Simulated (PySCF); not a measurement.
# BP86/def2-SVP run of [CH3GeO2]− (SMILES O=[C]([O-])[GeH3])

Aim: the vertical ionisation energy of [CH3GeO2]− at BP86/def2-SVP, from 2 runs. Input form: a Python script.

Program for the calculation: PySCF 2.14.0.

**1. The molecule**

[CH3GeO2]−: 7 atoms, total charge -1, spin state singlet. SMILES: `O=[C]([O-])[GeH3]`. The shape comes from GFN2-xTB, which is rough for such elements, and wasn't checked as a minimum.

Bond lengths: O1–C2 1.202 Å, C2–O3 1.202 Å, C2–Ge4 2.236 Å, Ge4–H5 1.574 Å, Ge4–H6 1.574 Å, Ge4–H7 1.573 Å. Angles: O1–C2–O3 138.9°, O1–C2–Ge4 110.7°, O3–C2–Ge4 110.4°, C2–Ge4–H5 124.5°, C2–Ge4–H6 123.3°, C2–Ge4–H7 118.9°, H5–Ge4–H6 95.5°, H5–Ge4–H7 93.3°, H6–Ge4–H7 93.5°.

**2. The energy at BP86/def2-SVP**

The input, mol.xyz:

```xyz
7
CH3GeO2
O      0.654050    -2.146490    -0.073640
C     -0.041260    -1.405530     0.568380
O     -0.786410    -1.451190     1.510340
Ge     0.057070     0.674020    -0.246050
H      1.304120     1.284010    -0.987510
H     -0.247200     1.954710     0.616970
H     -0.940370     1.090480    -1.388490
```

The input, calc.py:

```python
from pyscf import gto, dft

mol = gto.M(
    atom='mol.xyz',
    spin=0,
    max_memory=1860,
    verbose=3,
    basis='def2-svp',
    charge=-1,
)

ks = dft.RKS(mol)
ks.xc = 'bp86'
ks.conv_tol = 1e-10
ks.grids.level = 5
ks.kernel()
if not ks.converged:
    ks = ks.newton().run(ks.mo_coeff, ks.mo_occ)

e_final = ks.e_tot
print(f'total energy: {e_final:.8f} hartree')
```

Run with:

```sh
OMP_NUM_THREADS=1 python calc.py
```

Standard output:

```text
converged SCF energy = -2267.27443711238
total energy: -2267.27443711 hartree
```

Run time: 22 s. Hardware: 1 thread of Arm Neoverse V1, shared host; peak memory 0.46 GiB.

**3. Doublet neutral CH3GeO2, same level**

The input, geometry.xyz:

```xyz
7

O      0.654050    -2.146490    -0.073640
C     -0.041260    -1.405530     0.568380
O     -0.786410    -1.451190     1.510340
Ge     0.057070     0.674020    -0.246050
H      1.304120     1.284010    -0.987510
H     -0.247200     1.954710     0.616970
H     -0.940370     1.090480    -1.388490
```

The input, run.py:

```python
from pyscf import gto, dft

mol = gto.Mole()
mol.atom = 'geometry.xyz'
mol.spin = 1
mol.basis = 'def2-svp'
mol.verbose = 4
mol.max_memory = 1860
mol.build()

mf = dft.UKS(mol)
mf.xc = 'bp86'
mf.grids.level = 5
mf.conv_tol = 1e-10
mf.kernel()
if not mf.converged:
    mf = mf.newton().run(mf.mo_coeff, mf.mo_occ)

energy = mf.e_tot
print('Final energy', energy)
```

Run with:

```sh
OMP_NUM_THREADS=1 python run.py
```

Standard output:

```text
PySCF version 2.14.0

[INPUT] num. atoms = 7
[INPUT] num. electrons = 57
[INPUT] charge = 0
[INPUT] spin (= nelec alpha-beta = 2S) = 1
[INPUT] symmetry False subgroup None
[INPUT] Mole.unit = angstrom
[INPUT] Symbol           X                Y                Z      unit          X                Y                Z       unit  Magmom
[INPUT]  1 O      0.654050000000  -2.146490000000  -0.073640000000 AA    1.235975371772  -4.056278229118  -0.139159431813 Bohr   0.0
[INPUT]  2 C     -0.041260000000  -1.405530000000   0.568380000000 AA   -0.077970099900  -2.656066759860   1.074082534680 Bohr   0.0
[INPUT]  3 O     -0.786410000000  -1.451190000000   1.510340000000 AA   -1.486099521619  -2.742351654708   2.854128954976 Bohr   0.0
[INPUT]  4 Ge     0.057070000000   0.674020000000  -0.246050000000 AA    0.107846669929   1.273713202479  -0.464967112949 Bohr   0.0
[INPUT]  5 H      1.304120000000   1.284010000000  -0.987510000000 AA    2.464429633568   2.426427241203  -1.866123445269 Bohr   0.0
[INPUT]  6 H     -0.247200000000   1.954710000000   0.616970000000 AA   -0.467140297992   3.693866552949   1.165904327073 Bohr   0.0
[INPUT]  7 H     -0.940370000000   1.090480000000  -1.388490000000 AA   -1.777041755757   2.060708544316  -2.623865826697 Bohr   0.0

nuclear repulsion = 239.020068137278
number of shells = 39
number of NR pGTOs = 167
number of NR cGTOs = 89
basis = def2-svp
ecp = {}

******** <class 'pyscf.dft.uks.UKS'> ********
method = UKS
initial guess = minao
damping factor = 0
level_shift factor = 0
DIIS = <class 'pyscf.scf.diis.CDIIS'>
diis_start_cycle = 1
diis_space = 8
diis_damp = 0
SCF conv_tol = 1e-10
SCF conv_tol_grad = None
SCF max_cycles = 50
direct_scf = True
direct_scf_tol = 1e-13
number electrons alpha = 29  beta = 28
XC library pyscf.dft.libxc version 7.0.0
    S. Lehtola, C. Steigemann, M. J.T. Oliveira, and M. A.L. Marques.,  SoftwareX 7, 1–5 (2018)
XC functionals = bp86
    A. D. Becke.,  Phys. Rev. A 38, 3098 (1988)
    J. P. Perdew.,  Phys. Rev. B 33, 8822 (1986)
radial grids:
    Treutler-Ahlrichs [JCP 102, 346 (1995); DOI:10.1063/1.469408] (M4) radial grids

becke partition: Becke, JCP 88, 2547 (1988); DOI:10.1063/1.454033
pruning grids: <function nwchem_prune>
grids dens level: 5
symmetrized grids: False
atomic radii adjust function: <function treutler_atomic_radii_adjust>
small_rho_cutoff = 0
Set gradient conv threshold to 1e-05
tot grids = 244296
init E= -2266.92686289234
[... the frontier-level lines of each cycle are left out ...]


cycle= 1 E= -2266.91415578967  delta_E= 0.0127  |g|= 0.813  |ddm|= 2.07
cycle= 2 E= -2264.7592049366  delta_E= 2.15  |g|= 2.25  |ddm|= 2.68
cycle= 3 E= -2267.13096808196  delta_E= -2.37  |g|= 0.191  |ddm|= 2.41
cycle= 4 E= -2267.14652037249  delta_E= -0.0156  |g|= 0.143  |ddm|= 0.481
cycle= 5 E= -2267.15281108904  delta_E= -0.00629  |g|= 0.108  |ddm|= 0.218
cycle= 6 E= -2267.15664749254  delta_E= -0.00384  |g|= 0.056  |ddm|= 0.142
cycle= 7 E= -2267.15804491366  delta_E= -0.0014  |g|= 0.00544  |ddm|= 0.0551
cycle= 8 E= -2267.15806337292  delta_E= -1.85e-05  |g|= 0.0025  |ddm|= 0.011
cycle= 9 E= -2267.158067395  delta_E= -4.02e-06  |g|= 0.000734  |ddm|= 0.00416
cycle= 10 E= -2267.15806759884  delta_E= -2.04e-07  |g|= 0.00027  |ddm|= 0.00106
cycle= 11 E= -2267.15806764535  delta_E= -4.65e-08  |g|= 9.02e-05  |ddm|= 0.000458
cycle= 12 E= -2267.15806765129  delta_E= -5.94e-09  |g|= 2.21e-05  |ddm|= 0.000134
cycle= 13 E= -2267.15806765156  delta_E= -2.71e-10  |g|= 7.88e-06  |ddm|= 3.5e-05
cycle= 14 E= -2267.1580676516  delta_E= -3.32e-11  |g|= 7.89e-06  |ddm|= 2.01e-05
Extra cycle  E= -2267.15806765109  delta_E= 5.08e-10  |g|= 3.52e-05  |ddm|= 3.78e-05
converged SCF energy = -2267.15806765109  <S^2> = 0.75177795  2S+1 = 2.0017772
Final energy -2267.1580676510866
```

It took 41 s on 1 thread of Arm Neoverse V1, shared host; peak memory 0.48 GiB.

**4. Outcome**

Level: BP86/def2-SVP.

```
                                                                 quantity           value
                                         singlet [CH3GeO2]−: total energy  -2267.27444 Eh
                                          singlet [CH3GeO2]−: HOMO energy         0.01 eV
                                          singlet [CH3GeO2]−: LUMO energy         4.69 eV
singlet [CH3GeO2]−: HOMO–LUMO gap (to an unbound level, set by the basis)         4.68 eV
                                    doublet neutral CH3GeO2: total energy  -2267.15807 Eh
                                   doublet neutral CH3GeO2: dipole moment          1.67 D
              doublet neutral CH3GeO2: HOMO energy (highest over α and β)        -7.17 eV
               doublet neutral CH3GeO2: LUMO energy (lowest over α and β)        -6.36 eV
                                            doublet neutral CH3GeO2: ⟨S²⟩           0.752
                      vertical detachment energy (to the doublet neutral)        3.167 eV
```

**Reading.** The vertical ionisation energy comes to 3.17 eV (73 kcal/mol). −ε(HOMO) before ionisation, -0.01 eV, is 3.18 eV below this ionisation energy. Mulliken charges (singlet [CH3GeO2]−) run from -0.27 on O1 to +0.02 on C2; they depend strongly on the basis. The HOMO (singlet [CH3GeO2]−) lies at positive energy, 0.01 eV, as semi-local functionals often give for anions; only total energies tell whether the electron is bound. Mulliken charges (doublet neutral CH3GeO2) run from -0.12 on O3 to +0.24 on Ge4; they depend strongly on the basis.
